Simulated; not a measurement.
TlIn: convergence with ecutrho ratio

Input of the first run (ecutrho ratio 4); the others differ in this setting and in those tied to it:

File input.yaml:

```yaml
crystal:
  lattice:
    - [1.7063952716, 0.9851877694, 5.5754259406]
    - [-1.7063952716, 0.9851877694, 5.5754259406]
    - [0.0, -1.9703755388, 5.5754259406]
  atoms:
    - { symbol: Tl, position: [0.5, 0.5, 0.5] }
    - { symbol: In, position: [0.0, 0.0, 0.0] }
hamiltonian:
  xc: r2scan
  pseudopotentials: { kind: nc }
kpoints:
  mp_grid: { grid: [8, 8, 8] }
scf:
  occupations: { method: cold, width: 0.1 }
output:
  forces: true
  stress: true
  eigenvalues: true
basis:
  ecutrho_ratio: 4
```

Potentials or basis: NC.

Command:

```bash
$ dft run input.yaml --threads 2 --pin off --max-ram 5632MiB --backend cpu --events-out ev --progress --plain --runs-dir out
```

The cell comes from a database or a generator and needn't be the stable form of this composition.

Hardware: 2 threads of Arm Neoverse V2, on a shared host.

```csv
ecutrho ratio,"energy less the tightest run, at zero smearing (meV/atom)",SCF cycles,CPU time (s),peak memory (GiB)
4,0.00,8,39,0.95
5,0.00,8,41,1.2
6,0.00,8,43,1.4
8,0.00,8,49,2.1
10,0.00,8,53,2.6
12,0.00,8,60,3.4
```

Against the tightest run, the energy stays within 1 meV/atom from 4 on. The tightest run that finished is the yardstick and may itself not be fully converged.

 Spin-orbit coupling is left out, which matters for the levels of Tl.
